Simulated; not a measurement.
**CuO (doublet): PBE, BLYP, r2SCAN, B97M-V, PBE0, B3LYP, wB97M-V over vertical spin and charge gaps, def2-QZVPP**

Aim: run CuO (doublet) with these functionals over vertical spin and charge gaps, and hold them against the top wave-function level at the same points.

Computed with an electronic-structure code, Gaussian basis. Level: def2-QZVPP, all electrons in the functionals.

To be run: PBE, BLYP, r2SCAN, B97M-V, PBE0, B3LYP, wB97M-V, at charge 0, doublet; charge 0, quartet; charge 1, singlet; charge 1, triplet.

2 further runs of the same task are left out: 2 set aside as unsound or not needed.

### 1 The system

The geometry is a PBE0/def2-TZVP stationary point (not a proven minimum).

2 atoms, charge 0, spin multiplicity 2.

Atoms are counted from 1 here; the program's logs count them from 0.

Bond lengths: Cu1–O2 1.758 Å.

No dispersion term is added; B97M-V, wB97M-V hold VV10 nonlocal correlation. B3LYP takes the VWN-RPA correlation.

The geometry shown and the zero of energy belong to the point charge 0, doublet. The yardstick, UCCSD(T), and other wave-function levels (R restricted, U unrestricted, valence and pair active spaces) come from earlier runs.

### 2 PBE, charge 0, doublet

File in.yaml:

```yaml
crystal:
  periodic: [false, false, false]
  atoms:
    - {symbol: Cu, position_ang: [0.000000, 0.000000, 0.000000]}
    - {symbol: O, position_ang: [0.000000, 0.000000, 1.758200]}
basis:
  gaussian: {orbitals: "def2-QZVPP.json"}
magnetization: {spin_polarized: true, initial_magnetization: 1}
hamiltonian: {xc: {name: PBE}}
output: {orbitals: {seedname: orbitals}}
```

Launch:

```bash
$ dft run in.yaml --threads 2 --pin off --events-out ev --progress --plain --max-ram 24576MiB --backend cuda --devices 0, --max-vram 18GiB
```

The program printed (excerpt; [...] marks lines left out):

```text
Functional definition: PBE
  name "PBE"
  cite "Perdew, Burke & Ernzerhof, Phys. Rev. Lett. 77, 3865 (1996) doi:10.1103/PhysRevLett.77.3865"
  parent pbe
[...]
734 factors; their error is unknown
[...]
mean field -46679.10881672 eV, -1715.4256087781 hartree, gradient 3.6e-5 eV, S^2 0.761671; 15 other end points of the search recorded, 0 dependent functions left out
reference -46679.10885985 eV, -1715.4256103632 hartree; 19, 18 occupied and 138, 139 virtual orbitals, 734 factors
Total energy: -46679.10885985 eV, -1715.4256103632 hartree
```

Run time: 15 s. Hardware: 1 × H100 (card shared with other runs) with 2 threads of AMD EPYC 7R13, shared host; peak host memory 0.8 GiB.

From the report: ⟨S²⟩ of the determinant 0.762 (pure doublet: 0.75).

### 3 PBE, charge 0, quartet

Edit in.yaml of step 2 so:

```diff
@@ -7,3 +7,3 @@
   gaussian: {orbitals: "def2-QZVPP.json"}
-magnetization: {spin_polarized: true, initial_magnetization: 1}
+magnetization: {spin_polarized: true, initial_magnetization: 3}
 hamiltonian: {xc: {name: PBE}}
```

Same command.

The program printed (excerpt; [...] marks lines left out):

```text
Functional definition: PBE
  name "PBE"
  cite "Perdew, Burke & Ernzerhof, Phys. Rev. Lett. 77, 3865 (1996) doi:10.1103/PhysRevLett.77.3865"
  parent pbe
[...]
734 factors; their error is unknown
[...]
mean field -46677.58784075 eV, -1715.3697139422 hartree, gradient 6.4e-6 eV, S^2 3.759271; 5 other end points of the search recorded, 0 dependent functions left out
reference -46677.58788661 eV, -1715.3697156276 hartree; 20, 17 occupied and 137, 140 virtual orbitals, 734 factors
Total energy: -46677.58788661 eV, -1715.3697156276 hartree
```

Wall time 16 s (1 × H100 (card shared with other runs) with 2 threads of AMD EPYC 7R13, shared host); peak host memory 0.8 GiB.

From the report: ⟨S²⟩ of the determinant 3.759 (pure quartet: 3.75).

From charge 0, doublet: +35.1 kcal/mol.

### 4 PBE, charge 1, singlet

Edit in.yaml of step 3 so:

```diff
@@ -7,3 +7,4 @@
   gaussian: {orbitals: "def2-QZVPP.json"}
-magnetization: {spin_polarized: true, initial_magnetization: 3}
+total_charge: 1
+magnetization: {spin_polarized: true, initial_magnetization: 0}
 hamiltonian: {xc: {name: PBE}}
```

Same command.

The program printed (excerpt; [...] marks lines left out):

```text
Functional definition: PBE
  name "PBE"
  cite "Perdew, Burke & Ernzerhof, Phys. Rev. Lett. 77, 3865 (1996) doi:10.1103/PhysRevLett.77.3865"
  parent pbe
[...]
734 factors; their error is unknown
[...]
mean field -46669.26177026 eV, -1715.0637364951 hartree, gradient 6.2e-6 eV, S^2 1.003059; 17 other end points of the search recorded, 0 dependent functions left out
reference -46669.26180498 eV, -1715.0637377712 hartree; 18, 18 occupied and 139, 139 virtual orbitals, 734 factors
Total energy: -46669.26180498 eV, -1715.0637377712 hartree
```

It took 16 s on 1 × H100 (card shared with other runs) with 2 threads of AMD EPYC 7R13, shared host; peak host memory 0.82 GiB.

From the report: ⟨S²⟩ of the determinant 1.003 (pure singlet: 0.00). The determinant is far from a pure spin state, so its energy mixes those of several spin states (harmless only where they are near-degenerate, as at dissociation).

From charge 0, doublet: +227.1 kcal/mol.

### 5 PBE, charge 1, triplet

Edit in.yaml of step 4 so:

```diff
@@ -8,3 +8,3 @@
 total_charge: 1
-magnetization: {spin_polarized: true, initial_magnetization: 0}
+magnetization: {spin_polarized: true, initial_magnetization: 2}
 hamiltonian: {xc: {name: PBE}}
```

Same command.

The program printed (excerpt; [...] marks lines left out):

```text
Functional definition: PBE
  name "PBE"
  cite "Perdew, Burke & Ernzerhof, Phys. Rev. Lett. 77, 3865 (1996) doi:10.1103/PhysRevLett.77.3865"
  parent pbe
[...]
734 factors; their error is unknown
[...]
mean field -46669.72869990 eV, -1715.0808958430 hartree, gradient 1.5e-5 eV, S^2 2.010269; 5 other end points of the search recorded, 0 dependent functions left out
reference -46669.72873437 eV, -1715.0808971097 hartree; 19, 17 occupied and 138, 140 virtual orbitals, 734 factors
Total energy: -46669.72873437 eV, -1715.0808971097 hartree
```

Run time: 8 s. Hardware: 1 × H100 (card shared with other runs) with 2 threads of AMD EPYC 7R13, shared host; peak host memory 0.8 GiB.

From the report: ⟨S²⟩ of the determinant 2.010 (pure triplet: 2.00).

From charge 0, doublet: +216.3 kcal/mol.

### 6 BLYP, charge 0, doublet

File in.yaml:

```yaml
crystal:
  periodic: [false, false, false]
  atoms:
    - {symbol: Cu, position_ang: [0.000000, 0.000000, 0.000000]}
    - {symbol: O, position_ang: [0.000000, 0.000000, 1.758200]}
basis:
  gaussian: {orbitals: "def2-QZVPP.json"}
magnetization: {spin_polarized: true, initial_magnetization: 1}
hamiltonian: {xc: {name: BLYP}}
```

Same command.

The program printed (excerpt; [...] marks lines left out):

```text
Functional definition: BLYP
  name "BLYP"
  cite "Becke, Phys. Rev. A 38, 3098 (1988) doi:10.1103/PhysRevA.38.3098"
  cite "Lee, Yang & Parr, Phys. Rev. B 37, 785 (1988) doi:10.1103/PhysRevB.37.785"
[...]
734 factors; their error is unknown
[...]
mean field -46690.50999216 eV, -1715.8445942474 hartree, gradient 1.7e-5 eV, S^2 0.761609; 12 other end points of the search recorded, 0 dependent functions left out
reference -46690.51025239 eV, -1715.8446038108 hartree; 19, 18 occupied and 138, 139 virtual orbitals, 734 factors
Total energy: -46690.51025239 eV, -1715.8446038108 hartree
```

It took 9 s on 1 × H100 (card shared with other runs) with 2 threads of AMD EPYC 7R13, shared host; peak host memory 0.8 GiB.

From the report: ⟨S²⟩ of the determinant 0.762 (pure doublet: 0.75).

### 7 BLYP, charge 0, quartet

Edit in.yaml of step 6 so:

```diff
@@ -7,3 +7,3 @@
   gaussian: {orbitals: "def2-QZVPP.json"}
-magnetization: {spin_polarized: true, initial_magnetization: 1}
+magnetization: {spin_polarized: true, initial_magnetization: 3}
 hamiltonian: {xc: {name: BLYP}}
```

Same command.

The program printed (excerpt; [...] marks lines left out):

```text
Functional definition: BLYP
  name "BLYP"
  cite "Becke, Phys. Rev. A 38, 3098 (1988) doi:10.1103/PhysRevA.38.3098"
  cite "Lee, Yang & Parr, Phys. Rev. B 37, 785 (1988) doi:10.1103/PhysRevB.37.785"
[...]
734 factors; their error is unknown
[...]
mean field -46688.95961560 eV, -1715.7876189596 hartree, gradient 2.2e-5 eV, S^2 3.759110; 7 other end points of the search recorded, 0 dependent functions left out
reference -46688.95986959 eV, -1715.7876282939 hartree; 20, 17 occupied and 137, 140 virtual orbitals, 734 factors
Total energy: -46688.95986959 eV, -1715.7876282939 hartree
```

It took 8.5 s on 1 × H100 (card shared with other runs) with 2 threads of AMD EPYC 7R13, shared host; peak host memory 0.79 GiB.

From the report: ⟨S²⟩ of the determinant 3.759 (pure quartet: 3.75).

From charge 0, doublet: +35.8 kcal/mol.

### 8 BLYP, charge 1, singlet

Edit in.yaml of step 7 so:

```diff
@@ -7,3 +7,4 @@
   gaussian: {orbitals: "def2-QZVPP.json"}
-magnetization: {spin_polarized: true, initial_magnetization: 3}
+total_charge: 1
+magnetization: {spin_polarized: true, initial_magnetization: 0}
 hamiltonian: {xc: {name: BLYP}}
```

The command is unchanged.

The program printed (excerpt; [...] marks lines left out):

```text
Functional definition: BLYP
  name "BLYP"
  cite "Becke, Phys. Rev. A 38, 3098 (1988) doi:10.1103/PhysRevA.38.3098"
  cite "Lee, Yang & Parr, Phys. Rev. B 37, 785 (1988) doi:10.1103/PhysRevB.37.785"
[...]
734 factors; their error is unknown
[...]
mean field -46680.65717042 eV, -1715.4825097269 hartree, gradient 1.2e-5 eV, S^2 1.002999; 19 other end points of the search recorded, 0 dependent functions left out
reference -46680.65741279 eV, -1715.4825186342 hartree; 18, 18 occupied and 139, 139 virtual orbitals, 734 factors
Total energy: -46680.65741279 eV, -1715.4825186342 hartree
```

It took 18 s on 1 × H100 (card shared with other runs) with 2 threads of AMD EPYC 7R13, shared host; peak host memory 0.81 GiB.

From the report: ⟨S²⟩ of the determinant 1.003 (pure singlet: 0.00). The determinant is far from a pure spin state, so its energy mixes those of several spin states (harmless only where they are near-degenerate, as at dissociation).

From charge 0, doublet: +227.2 kcal/mol.

### 9 BLYP, charge 1, triplet

Edit in.yaml of step 8 so:

```diff
@@ -8,3 +8,3 @@
 total_charge: 1
-magnetization: {spin_polarized: true, initial_magnetization: 0}
+magnetization: {spin_polarized: true, initial_magnetization: 2}
 hamiltonian: {xc: {name: BLYP}}
```

The command is unchanged.

The program printed (excerpt; [...] marks lines left out):

```text
Functional definition: BLYP
  name "BLYP"
  cite "Becke, Phys. Rev. A 38, 3098 (1988) doi:10.1103/PhysRevA.38.3098"
  cite "Lee, Yang & Parr, Phys. Rev. B 37, 785 (1988) doi:10.1103/PhysRevB.37.785"
[...]
734 factors; their error is unknown
[...]
mean field -46681.10507363 eV, -1715.4989698665 hartree, gradient 1.5e-5 eV, S^2 2.010642; 5 other end points of the search recorded, 0 dependent functions left out
reference -46681.10531449 eV, -1715.4989787177 hartree; 19, 17 occupied and 138, 140 virtual orbitals, 734 factors
Total energy: -46681.10531449 eV, -1715.4989787177 hartree
```

It took 10 s on 1 × H100 (card shared with other runs) with 2 threads of AMD EPYC 7R13, shared host; peak host memory 0.78 GiB.

From the report: ⟨S²⟩ of the determinant 2.011 (pure triplet: 2.00).

From charge 0, doublet: +216.9 kcal/mol.

### 10 r2SCAN, charge 0, doublet

File in.yaml:

```yaml
crystal:
  periodic: [false, false, false]
  atoms:
    - {symbol: Cu, position_ang: [0.000000, 0.000000, 0.000000]}
    - {symbol: O, position_ang: [0.000000, 0.000000, 1.758200]}
basis:
  gaussian: {orbitals: "def2-QZVPP.json"}
magnetization: {spin_polarized: true, initial_magnetization: 1}
hamiltonian: {xc: {name: r2SCAN}}
```

Same command.

The program printed (excerpt; [...] marks lines left out):

```text
Functional definition: r2SCAN
  name "r2SCAN"
  cite "Furness, Kaplan, Ning, Perdew & Sun, J. Phys. Chem. Lett. 11, 8208 (2020) doi:10.1021/acs.jpclett.0c02405"
  cite "Furness, Kaplan, Ning, Perdew & Sun, J. Phys. Chem. Lett. 11, 9248 (2020) doi:10.1021/acs.jpclett.0c03077"
  parent r2scan
[...]
734 factors; their error is unknown
[...]
mean field -46686.23026276 eV, -1715.6873170930 hartree, gradient 5.8e-5 eV, S^2 0.770008; 10 other end points of the search recorded, 0 dependent functions left out
reference -46686.23028556 eV, -1715.6873179309 hartree; 19, 18 occupied and 138, 139 virtual orbitals, 734 factors
Total energy: -46686.23028556 eV, -1715.6873179309 hartree
```

Run time: 10 s. Hardware: 1 × H100 (card shared with other runs) with 2 threads of AMD EPYC 7R13, shared host; peak host memory 0.81 GiB.

From the report: ⟨S²⟩ of the determinant 0.770 (pure doublet: 0.75).

### 11 r2SCAN, charge 0, quartet

Edit in.yaml of step 10 so:

```diff
@@ -7,3 +7,3 @@
   gaussian: {orbitals: "def2-QZVPP.json"}
-magnetization: {spin_polarized: true, initial_magnetization: 1}
+magnetization: {spin_polarized: true, initial_magnetization: 3}
 hamiltonian: {xc: {name: r2SCAN}}
```

Launched as before.

The program printed (excerpt; [...] marks lines left out):

```text
Functional definition: r2SCAN
  name "r2SCAN"
  cite "Furness, Kaplan, Ning, Perdew & Sun, J. Phys. Chem. Lett. 11, 8208 (2020) doi:10.1021/acs.jpclett.0c02405"
  cite "Furness, Kaplan, Ning, Perdew & Sun, J. Phys. Chem. Lett. 11, 9248 (2020) doi:10.1021/acs.jpclett.0c03077"
  parent r2scan
[...]
734 factors; their error is unknown
[...]
mean field -46684.88121703 eV, -1715.6377405767 hartree, gradient 7.5e-6 eV, S^2 3.771141; 8 other end points of the search recorded, 0 dependent functions left out
reference -46684.88124001 eV, -1715.6377414214 hartree; 20, 17 occupied and 137, 140 virtual orbitals, 734 factors
Total energy: -46684.88124001 eV, -1715.6377414214 hartree
```

Wall time 7.5 s (1 × H100 (card shared with other runs) with 2 threads of AMD EPYC 7R13, shared host); peak host memory 0.81 GiB.

From the report: ⟨S²⟩ of the determinant 3.771 (pure quartet: 3.75).

From charge 0, doublet: +31.1 kcal/mol.

### 12 r2SCAN, charge 1, singlet

Edit in.yaml of step 11 so:

```diff
@@ -7,3 +7,4 @@
   gaussian: {orbitals: "def2-QZVPP.json"}
-magnetization: {spin_polarized: true, initial_magnetization: 3}
+total_charge: 1
+magnetization: {spin_polarized: true, initial_magnetization: 0}
 hamiltonian: {xc: {name: r2SCAN}}
```

Same command.

The program printed (excerpt; [...] marks lines left out):

```text
Functional definition: r2SCAN
  name "r2SCAN"
  cite "Furness, Kaplan, Ning, Perdew & Sun, J. Phys. Chem. Lett. 11, 8208 (2020) doi:10.1021/acs.jpclett.0c02405"
  cite "Furness, Kaplan, Ning, Perdew & Sun, J. Phys. Chem. Lett. 11, 9248 (2020) doi:10.1021/acs.jpclett.0c03077"
  parent r2scan
[...]
734 factors; their error is unknown
[...]
mean field -46676.54663593 eV, -1715.3314503708 hartree, gradient 8.2e-6 eV, S^2 1.007221; 17 other end points of the search recorded, 0 dependent functions left out
reference -46676.54664790 eV, -1715.3314508106 hartree; 18, 18 occupied and 139, 139 virtual orbitals, 734 factors
Total energy: -46676.54664790 eV, -1715.3314508106 hartree
```

It took 14 s on 1 × H100 (card shared with other runs) with 2 threads of AMD EPYC 7R13, shared host; peak host memory 0.84 GiB.

From the report: ⟨S²⟩ of the determinant 1.007 (pure singlet: 0.00). The determinant is far from a pure spin state, so its energy mixes those of several spin states (harmless only where they are near-degenerate, as at dissociation).

From charge 0, doublet: +223.3 kcal/mol.

### 13 r2SCAN, charge 1, triplet

Edit in.yaml of step 12 so:

```diff
@@ -8,3 +8,3 @@
 total_charge: 1
-magnetization: {spin_polarized: true, initial_magnetization: 0}
+magnetization: {spin_polarized: true, initial_magnetization: 2}
 hamiltonian: {xc: {name: r2SCAN}}
```

The command is unchanged.

The program printed (excerpt; [...] marks lines left out):

```text
Functional definition: r2SCAN
  name "r2SCAN"
  cite "Furness, Kaplan, Ning, Perdew & Sun, J. Phys. Chem. Lett. 11, 8208 (2020) doi:10.1021/acs.jpclett.0c02405"
  cite "Furness, Kaplan, Ning, Perdew & Sun, J. Phys. Chem. Lett. 11, 9248 (2020) doi:10.1021/acs.jpclett.0c03077"
  parent r2scan
[...]
734 factors; their error is unknown
[...]
mean field -46677.03749025 eV, -1715.3494889344 hartree, gradient 2.4e-5 eV, S^2 2.018214; 6 other end points of the search recorded, 0 dependent functions left out
reference -46677.03750224 eV, -1715.3494893751 hartree; 19, 17 occupied and 138, 140 virtual orbitals, 734 factors
Total energy: -46677.03750224 eV, -1715.3494893751 hartree
```

Run time: 10 s. Hardware: 1 × H100 (card shared with other runs) with 2 threads of AMD EPYC 7R13, shared host; peak host memory 0.82 GiB.

From the report: ⟨S²⟩ of the determinant 2.018 (pure triplet: 2.00).

From charge 0, doublet: +212.0 kcal/mol.

### 14 B97M-V, charge 0, doublet

File in.yaml:

```yaml
crystal:
  periodic: [false, false, false]
  atoms:
    - {symbol: Cu, position_ang: [0.000000, 0.000000, 0.000000]}
    - {symbol: O, position_ang: [0.000000, 0.000000, 1.758200]}
basis:
  gaussian: {orbitals: "def2-QZVPP.json"}
magnetization: {spin_polarized: true, initial_magnetization: 1}
hamiltonian: {xc: {name: B97M-V}}
```

Launched as before.

The program printed (excerpt; [...] marks lines left out):

```text
Functional definition: B97M-V
  name "B97M-V"
  cite "Mardirossian & Head-Gordon, J. Chem. Phys. 142, 074111 (2015) doi:10.1063/1.4907719"
  cite "Becke, J. Chem. Phys. 107, 8554 (1997) doi:10.1063/1.475007"
  cite "Vydrov & Van Voorhis, J. Chem. Phys. 133, 244103 (2010) doi:10.1063/1.3521275"
  # Of w^i u^j: cxij and so on, Table III.
[...]
  gx(w, u) = cx00 + cx01*u + cx02*u^2 + (cx10 + cx11*u)*w
[...]
  gos(w, u) = cos00 + cos01*u + cos03*u^3 + cos10*w + cos32*w^3*u^2
[...]
      + integral(e_c_pw_mod_opposite_spin*gos(b97_w_opposite, b97_u_opposite)) + vv10(b, c)
734 factors; their error is unknown
[...]
mean field -46677.61507651 eV, -1715.3707148378 hartree, gradient 3.4e-5 eV, S^2 0.770140; 12 other end points of the search recorded, 0 dependent functions left out
reference -46677.61514033 eV, -1715.3707171831 hartree; 19, 18 occupied and 138, 139 virtual orbitals, 734 factors
Total energy: -46677.61514033 eV, -1715.3707171831 hartree
```

Run time: 13 s. Hardware: 1 × H100 (card shared with other runs) with 2 threads of AMD EPYC 7R13, shared host; peak host memory 0.87 GiB.

From the report: ⟨S²⟩ of the determinant 0.770 (pure doublet: 0.75).

### 15 B97M-V, charge 0, quartet

Edit in.yaml of step 14 so:

```diff
@@ -7,3 +7,3 @@
   gaussian: {orbitals: "def2-QZVPP.json"}
-magnetization: {spin_polarized: true, initial_magnetization: 1}
+magnetization: {spin_polarized: true, initial_magnetization: 3}
 hamiltonian: {xc: {name: B97M-V}}
```

Launched as before.

The program printed (excerpt; [...] marks lines left out):

```text
Functional definition: B97M-V
  name "B97M-V"
  cite "Mardirossian & Head-Gordon, J. Chem. Phys. 142, 074111 (2015) doi:10.1063/1.4907719"
  cite "Becke, J. Chem. Phys. 107, 8554 (1997) doi:10.1063/1.475007"
  cite "Vydrov & Van Voorhis, J. Chem. Phys. 133, 244103 (2010) doi:10.1063/1.3521275"
  # Of w^i u^j: cxij and so on, Table III.
[...]
  gx(w, u) = cx00 + cx01*u + cx02*u^2 + (cx10 + cx11*u)*w
[...]
  gos(w, u) = cos00 + cos01*u + cos03*u^3 + cos10*w + cos32*w^3*u^2
[...]
      + integral(e_c_pw_mod_opposite_spin*gos(b97_w_opposite, b97_u_opposite)) + vv10(b, c)
734 factors; their error is unknown
[...]
mean field -46676.04037164 eV, -1715.3128455011 hartree, gradient 8.2e-6 eV, S^2 3.766525; 6 other end points of the search recorded, 0 dependent functions left out
reference -46676.04043563 eV, -1715.3128478527 hartree; 20, 17 occupied and 137, 140 virtual orbitals, 734 factors
Total energy: -46676.04043563 eV, -1715.3128478527 hartree
```

It took 7 s on 1 × H100 (card shared with other runs) with 2 threads of AMD EPYC 7R13, shared host; peak host memory 0.88 GiB.

From the report: ⟨S²⟩ of the determinant 3.767 (pure quartet: 3.75).

From charge 0, doublet: +36.3 kcal/mol.

### 16 B97M-V, charge 1, singlet

Edit in.yaml of step 15 so:

```diff
@@ -7,3 +7,4 @@
   gaussian: {orbitals: "def2-QZVPP.json"}
-magnetization: {spin_polarized: true, initial_magnetization: 3}
+total_charge: 1
+magnetization: {spin_polarized: true, initial_magnetization: 0}
 hamiltonian: {xc: {name: B97M-V}}
```

The command is unchanged.

The program printed (excerpt; [...] marks lines left out):

```text
Functional definition: B97M-V
  name "B97M-V"
  cite "Mardirossian & Head-Gordon, J. Chem. Phys. 142, 074111 (2015) doi:10.1063/1.4907719"
  cite "Becke, J. Chem. Phys. 107, 8554 (1997) doi:10.1063/1.475007"
  cite "Vydrov & Van Voorhis, J. Chem. Phys. 133, 244103 (2010) doi:10.1063/1.3521275"
  # Of w^i u^j: cxij and so on, Table III.
[...]
  gx(w, u) = cx00 + cx01*u + cx02*u^2 + (cx10 + cx11*u)*w
[...]
  gos(w, u) = cos00 + cos01*u + cos03*u^3 + cos10*w + cos32*w^3*u^2
[...]
      + integral(e_c_pw_mod_opposite_spin*gos(b97_w_opposite, b97_u_opposite)) + vv10(b, c)
734 factors; their error is unknown
[...]
mean field -46667.76620067 eV, -1715.0087753264 hartree, gradient 5.8e-6 eV, S^2 1.006229; 15 other end points of the search recorded, 0 dependent functions left out
reference -46667.76624896 eV, -1715.0087771011 hartree; 18, 18 occupied and 139, 139 virtual orbitals, 734 factors
Total energy: -46667.76624896 eV, -1715.0087771011 hartree
```

Wall time 16 s (1 × H100 (card shared with other runs) with 2 threads of AMD EPYC 7R13, shared host); peak host memory 0.9 GiB.

From the report: ⟨S²⟩ of the determinant 1.006 (pure singlet: 0.00). The determinant is far from a pure spin state, so its energy mixes those of several spin states (harmless only where they are near-degenerate, as at dissociation).

From charge 0, doublet: +227.1 kcal/mol.

### 17 B97M-V, charge 1, triplet

Edit in.yaml of step 16 so:

```diff
@@ -8,3 +8,3 @@
 total_charge: 1
-magnetization: {spin_polarized: true, initial_magnetization: 0}
+magnetization: {spin_polarized: true, initial_magnetization: 2}
 hamiltonian: {xc: {name: B97M-V}}
```

Same command.

The program printed (excerpt; [...] marks lines left out):

```text
Functional definition: B97M-V
  name "B97M-V"
  cite "Mardirossian & Head-Gordon, J. Chem. Phys. 142, 074111 (2015) doi:10.1063/1.4907719"
  cite "Becke, J. Chem. Phys. 107, 8554 (1997) doi:10.1063/1.475007"
  cite "Vydrov & Van Voorhis, J. Chem. Phys. 133, 244103 (2010) doi:10.1063/1.3521275"
  # Of w^i u^j: cxij and so on, Table III.
[...]
  gx(w, u) = cx00 + cx01*u + cx02*u^2 + (cx10 + cx11*u)*w
[...]
  gos(w, u) = cos00 + cos01*u + cos03*u^3 + cos10*w + cos32*w^3*u^2
[...]
      + integral(e_c_pw_mod_opposite_spin*gos(b97_w_opposite, b97_u_opposite)) + vv10(b, c)
734 factors; their error is unknown
[...]
mean field -46668.34344580 eV, -1715.0299886938 hartree, gradient 2.2e-5 eV, S^2 2.015812; 6 other end points of the search recorded, 0 dependent functions left out
reference -46668.34349393 eV, -1715.0299904625 hartree; 19, 17 occupied and 138, 140 virtual orbitals, 734 factors
Total energy: -46668.34349393 eV, -1715.0299904625 hartree
```

It took 14 s on 1 × H100 (card shared with other runs) with 2 threads of AMD EPYC 7R13, shared host; peak host memory 0.87 GiB.

From the report: ⟨S²⟩ of the determinant 2.016 (pure triplet: 2.00).

From charge 0, doublet: +213.8 kcal/mol.

(Continued in part 2 of 2.)
